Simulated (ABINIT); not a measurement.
The system is MnS.

```
Mn S
1.0
     0.00000    2.60450    2.60450
     2.60450    0.00000    2.60450
     2.60450    2.60450    0.00000
Mn S
1 1
Direct
  0.00000 0.00000 0.00000
  0.50000 0.50000 0.50000
```

- Program: ABINIT 10.8.3 (patched build)
- Task: relaxation of cell and atoms
- Functional: LDA
- Potentials or basis: JTH PAW LDA v2.0
- Cutoff: 707 eV
- k mesh: 7 × 7 × 7
- Occupations: fermi-dirac, width 0.05 eV
- Spin: collinear spin, ferromagnetic start
- Starting moments: [4.0, 0.0] μB
- Hubbard terms: Mn d U = 4.5 eV, J = 0.5 eV

At the start: pressure -11.4 GPa; volume 17.67 Å³/atom.

Task: How do energy, volume and symmetry change on relaxing?

Result: Over 7 steps the energy falls by 560.5 meV/atom and the volume is 14.71 Å³/atom (-16.7 %); space group Fm-3m (No. 225, to 0.05 Å); moment 1.00 μB per cell.

The path:
```
step  energy change (eV)  largest force (eV/Å)  pressure (GPa)  volume (Å³)
   1              0.0000                0.0000          -11.42        35.33
   2             -0.0813                0.0000          -10.05        34.11
   3             -1.0919                0.0000            6.07        27.76
   4             -1.1203                0.0000           -0.69        29.76
   5             -1.1209                0.0000           -0.26        29.54
   6             -1.1210                0.0000            0.06        29.40
   7             -1.1210                0.0000            0.00        29.42
```

Final structure:
```xyz
2
Lattice="0.0000 2.4503 2.4503 2.4503 0.0000 2.4503 2.4503 2.4503 0.0000" Properties=species:S:1:pos:R:3 pbc="T T T"
Mn    0.0000    0.0000    0.0000
S     2.4503    2.4503    2.4503
```

Caveat: the electronic state changed during the relaxation; the volume moved by over 15 %; the volume moved by -17 % from the deposited cell, more than functionals usually miss; the moment fell far below its start of 4 μB, so a state of higher moment may lie lower in energy; a cell with one magnetic atom can't hold antiferromagnetic order, which such compounds often take.

Time and hardware: the LDA+U cell relaxation behind this (2 atoms in its input) needed 7.7 min on one thread of Arm Neoverse V2. Command: `abinit run.abi > log 2>&1`. The host was shared with other jobs, which can slow a run.
